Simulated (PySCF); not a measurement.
# B2O3 (boron oxide): CAM-B3LYP/6-31G(d) (spherical functions)

Aim: the vertical ionisation energy of B2O3 (boron oxide) at CAM-B3LYP/6-31G* (spherical functions), from 2 runs. 

Program for the calculation: PySCF 2.14.0.

### 1 The structure to begin with

B2O3 has 5 atoms, charge 0, and is taken as a singlet. SMILES: `O=BOB=O`. Geometry: relaxed at GFN2-xTB.

Bond lengths: O1–B2 1.195 Å, B2–O3 1.286 Å, O3–B4 1.286 Å, B4–O5 1.195 Å. Angles: O1–B2–O3 179.8°, B2–O3–B4 179.9°, O3–B4–O5 179.6°.

### 2 A single-point energy at CAM-B3LYP/6-31G(d) (spherical functions)

Input file run.py:

```python
from pyscf import gto, dft

mol = gto.M(
    atom='''
O     -1.798131     0.402965    -4.309993
B     -0.933430     0.213539    -2.233448
O     -0.000189     0.001115     0.000302
B      0.932429    -0.205489     2.234544
O      1.799322    -0.412130     4.308594
''',
    max_memory=1860,
    basis='6-31g*',
    spin=0,
    unit='bohr',
    verbose=4,
)

calc0 = dft.RKS(mol, xc='cam-b3lyp')
calc0.grids.level = 4
calc0.conv_tol = 1e-10
calc0.kernel()
if not calc0.converged:
    calc0 = calc0.newton().run(calc0.mo_coeff, calc0.mo_occ)

e_final = calc0.e_tot
print(f'total energy: {e_final:.8f} hartree')
```

Command:

```
$ OMP_NUM_THREADS=1 python run.py
```

Standard output:

```text
PySCF version 2.14.0

[INPUT] num. atoms = 5
[INPUT] num. electrons = 34
[INPUT] charge = 0
[INPUT] spin (= nelec alpha-beta = 2S) = 0
[INPUT] symmetry False subgroup None
[INPUT] Mole.unit = bohr
[INPUT] Symbol           X                Y                Z      unit          X                Y                Z       unit  Magmom
[INPUT]  1 O     -0.951529947449   0.213239894798  -2.280750074825 AA   -1.798131000000   0.402965000000  -4.309993000000 Bohr   0.0
[INPUT]  2 B     -0.493949883989   0.112999972443  -1.181889783375 AA   -0.933430000000   0.213539000000  -2.233448000000 Bohr   0.0
[INPUT]  3 O     -0.000100014493   0.000590032590   0.000159811518 AA   -0.000189000000   0.001115000000   0.000302000000 Bohr   0.0
[INPUT]  4 B      0.493420177601  -0.108740095895   1.182469761598 AA    0.932429000000  -0.205489000000   2.234544000000 Bohr   0.0
[INPUT]  5 O      0.952160197507  -0.218089803936   2.280009755907 AA    1.799322000000  -0.412130000000   4.308594000000 Bohr   0.0

nuclear repulsion = 118.879108229062
number of shells = 30
number of NR pGTOs = 135
number of NR cGTOs = 70
basis = 6-31g*
ecp = {}

******** <class 'pyscf.dft.rks.RKS'> ********
method = RKS
initial guess = minao
damping factor = 0
level_shift factor = 0
DIIS = <class 'pyscf.scf.diis.CDIIS'>
diis_start_cycle = 1
diis_space = 8
diis_damp = 0
SCF conv_tol = 1e-10
SCF conv_tol_grad = None
SCF max_cycles = 50
direct_scf = True
direct_scf_tol = 1e-13
XC library pyscf.dft.libxc version 7.0.0
    S. Lehtola, C. Steigemann, M. J.T. Oliveira, and M. A.L. Marques.,  SoftwareX 7, 1–5 (2018)
XC functionals = cam-b3lyp
    T. Yanai, D. P. Tew, and N. C. Handy.,  Chem. Phys. Lett. 393, 51 (2004)
radial grids:
    Treutler-Ahlrichs [JCP 102, 346 (1995); DOI:10.1063/1.469408] (M4) radial grids

becke partition: Becke, JCP 88, 2547 (1988); DOI:10.1063/1.454033
pruning grids: <function nwchem_prune>
grids dens level: 4
symmetrized grids: False
atomic radii adjust function: <function treutler_atomic_radii_adjust>
small_rho_cutoff = 0
Set gradient conv threshold to 1e-05
Initial guess from minao.
tot grids = 140992
init E= -276.194514893955
  HOMO = -0.488233684159655  LUMO = -0.0407164407120537  gap/eV = 12.17756
cycle= 1 E= -275.1004196441  delta_E= 1.09  |g|= 1.23  |ddm|= 2.79
  HOMO = -0.270322211531371  LUMO = 0.0265971671745313  gap/eV = 8.07959
cycle= 2 E= -274.400648652704  delta_E=  0.7  |g|= 2.28  |ddm|= 2.01
  HOMO = -0.402346588927416  LUMO = 0.0588304232769419  gap/eV = 12.54927
cycle= 3 E= -275.41273048121  delta_E= -1.01  |g|= 0.235  |ddm|= 1.35
  HOMO = -0.410510484979161  LUMO = 0.0454630127191522  gap/eV = 12.40767
cycle= 4 E= -275.421797230467  delta_E= -0.00907  |g|= 0.0864  |ddm|= 0.162
  HOMO = -0.412024478483897  LUMO = 0.0484771427548707  gap/eV = 12.53089
cycle= 5 E= -275.423085048131  delta_E= -0.00129  |g|= 0.00989  |ddm|= 0.0473
  HOMO = -0.411949673124201  LUMO = 0.0498442017381509  gap/eV = 12.56605
cycle= 6 E= -275.423111044147  delta_E= -2.6e-05  |g|= 0.00117  |ddm|= 0.0118
  HOMO = -0.412172252273225  LUMO = 0.0496184196418015  gap/eV = 12.56596
cycle= 7 E= -275.423111693289  delta_E= -6.49e-07  |g|= 0.00023  |ddm|= 0.00258
  HOMO = -0.41213275026762  LUMO = 0.0496478450631912  gap/eV = 12.56569
cycle= 8 E= -275.423111715541  delta_E= -2.23e-08  |g|= 3.95e-05  |ddm|= 0.000478
  HOMO = -0.412136413294763  LUMO = 0.0496421307396462  gap/eV = 12.56563
cycle= 9 E= -275.423111716208  delta_E= -6.66e-10  |g|= 3.06e-05  |ddm|= 0.00011
  HOMO = -0.41213674566304  LUMO = 0.0496421348795795  gap/eV = 12.56564
cycle= 10 E= -275.423111716375  delta_E= -1.67e-10  |g|= 7.08e-06  |ddm|= 2.09e-05
  HOMO = -0.412136991619066  LUMO = 0.0496424044907244  gap/eV = 12.56566
cycle= 11 E= -275.423111716385  delta_E= -1.08e-11  |g|= 1.27e-06  |ddm|= 8.54e-06
  HOMO = -0.412136739069714  LUMO = 0.0496424099400858  gap/eV = 12.56565
Extra cycle  E= -275.423111716384  delta_E= 1.59e-12  |g|= 1.78e-06  |ddm|= 1.8e-06
converged SCF energy = -275.423111716384
total energy: -275.42311172 hartree
```

Run time: 12 s. Hardware: 1 thread of Arm Neoverse V1, shared host; peak memory 0.35 GiB.

### 3 The doublet cation

Input file run.py:

```python
from pyscf import gto, dft

mol = gto.M(
    atom='''
O     -0.951530     0.213240    -2.280750
B     -0.493950     0.113000    -1.181890
O     -0.000100     0.000590     0.000160
B      0.493420    -0.108740     1.182470
O      0.952160    -0.218090     2.280010
''',
    spin=1,
    basis='6-31g*',
    charge=1,
    verbose=4,
    max_memory=1860,
)

myscf = dft.UKS(mol, xc='cam-b3lyp')
myscf.grids.level = 4
myscf.conv_tol = 1e-10
myscf.kernel()
if not myscf.converged:
    myscf = myscf.newton().run(myscf.mo_coeff, myscf.mo_occ)

e_final = myscf.e_tot
print('Final energy', e_final)
```

Command:

```
$ OMP_NUM_THREADS=1 python run.py
```

Standard output:

```text
PySCF version 2.14.0

[INPUT] num. atoms = 5
[INPUT] num. electrons = 33
[INPUT] charge = 1
[INPUT] spin (= nelec alpha-beta = 2S) = 1
[INPUT] symmetry False subgroup None
[INPUT] Mole.unit = angstrom
[INPUT] Symbol           X                Y                Z      unit          X                Y                Z       unit  Magmom
[INPUT]  1 O     -0.951530000000   0.213240000000  -2.280750000000 AA   -1.798131099307   0.402965198802  -4.309992858602 Bohr   0.0
[INPUT]  2 B     -0.493950000000   0.113000000000  -1.181890000000 AA   -0.933430219229   0.213539052076  -2.233448409362 Bohr   0.0
[INPUT]  3 O     -0.000100000000   0.000590000000   0.000160000000 AA   -0.000188972612   0.001114938413   0.000302356180 Bohr   0.0
[INPUT]  4 B      0.493420000000  -0.108740000000   1.182470000000 AA    0.932428664383  -0.205488818785   2.234544450514 Bohr   0.0
[INPUT]  5 O      0.952160000000  -0.218090000000   2.280010000000 AA    1.799321626766  -0.412130370506   4.308594461270 Bohr   0.0

nuclear repulsion = 118.87910471653
number of shells = 30
number of NR pGTOs = 135
number of NR cGTOs = 70
basis = 6-31g*
ecp = {}

******** <class 'pyscf.dft.uks.UKS'> ********
method = UKS
initial guess = minao
damping factor = 0
level_shift factor = 0
DIIS = <class 'pyscf.scf.diis.CDIIS'>
diis_start_cycle = 1
diis_space = 8
diis_damp = 0
SCF conv_tol = 1e-10
SCF conv_tol_grad = None
SCF max_cycles = 50
direct_scf = True
direct_scf_tol = 1e-13
number electrons alpha = 17  beta = 16
XC library pyscf.dft.libxc version 7.0.0
    S. Lehtola, C. Steigemann, M. J.T. Oliveira, and M. A.L. Marques.,  SoftwareX 7, 1–5 (2018)
XC functionals = cam-b3lyp
    T. Yanai, D. P. Tew, and N. C. Handy.,  Chem. Phys. Lett. 393, 51 (2004)
radial grids:
    Treutler-Ahlrichs [JCP 102, 346 (1995); DOI:10.1063/1.469408] (M4) radial grids

becke partition: Becke, JCP 88, 2547 (1988); DOI:10.1063/1.454033
pruning grids: <function nwchem_prune>
grids dens level: 4
symmetrized grids: False
atomic radii adjust function: <function treutler_atomic_radii_adjust>
small_rho_cutoff = 0
Set gradient conv threshold to 1e-05
tot grids = 140992
init E= -276.194514722135
[... the frontier-level lines of each cycle are left out ...]



cycle= 1 E= -274.749430918421  delta_E= 1.45  |g|= 0.639  |ddm|= 2.01
cycle= 2 E= -274.433504838609  delta_E= 0.316  |g|= 1.15  |ddm|= 1.08
cycle= 3 E= -274.957122079279  delta_E= -0.524  |g|= 0.0929  |ddm|= 0.653
cycle= 4 E= -274.959597625168  delta_E= -0.00248  |g|= 0.0695  |ddm|= 0.0844
cycle= 5 E= -274.961590556613  delta_E= -0.00199  |g|= 0.01  |ddm|= 0.0405
cycle= 6 E= -274.961764900913  delta_E= -0.000174  |g|= 0.0043  |ddm|= 0.0171
cycle= 7 E= -274.961795248391  delta_E= -3.03e-05  |g|= 0.00602  |ddm|= 0.0121
cycle= 8 E= -274.961812785689  delta_E= -1.75e-05  |g|= 0.00108  |ddm|= 0.00493
cycle= 9 E= -274.961814039468  delta_E= -1.25e-06  |g|= 0.000184  |ddm|= 0.00181
cycle= 10 E= -274.961814116082  delta_E= -7.66e-08  |g|= 6.31e-05  |ddm|= 0.000459
cycle= 11 E= -274.961814124197  delta_E= -8.12e-09  |g|= 2.57e-05  |ddm|= 0.000154
cycle= 12 E= -274.961814124836  delta_E= -6.38e-10  |g|= 7.94e-06  |ddm|= 4.04e-05
cycle= 13 E= -274.961814124904  delta_E= -6.78e-11  |g|= 3.8e-06  |ddm|= 1.28e-05
Extra cycle  E= -274.9618141249  delta_E= 3.98e-12  |g|= 5.44e-06  |ddm|= 6.02e-06
converged SCF energy = -274.9618141249  <S^2> = 0.78579656  2S+1 = 2.0354818
Final energy -274.96181412489955
```

It took 21 s on 1 thread of Arm Neoverse V1, shared host; peak memory 0.36 GiB.

### 4 Results

Level: CAM-B3LYP/6-31G* (spherical functions).

| quantity | value |
| --- | --- |
| singlet B2O3: total energy | -275.42311 Eh |
| singlet B2O3: dipole moment | 0.03 D |
| singlet B2O3: HOMO energy | -11.21 eV |
| singlet B2O3: LUMO energy | 1.35 eV |
| singlet B2O3: HOMO–LUMO gap | 12.57 eV |
| doublet cation: total energy | -274.96181 Eh |
| doublet cation: HOMO energy (highest over α and β) | -17.32 eV |
| doublet cation: LUMO energy (lowest over α and β) | -13.89 eV |
| doublet cation: ⟨S²⟩ | 0.786 |
| vertical ionisation energy (to the doublet cation) | 12.553 eV |

**Reading.** The vertical ionisation energy comes to 12.55 eV (1211 kJ/mol). The negative HOMO energy of the first species, 11.21 eV, lies 1.34 eV below that difference. Mulliken charges (singlet B2O3) run from -0.30 on O5 to +0.40 on B2; they depend strongly on the basis.
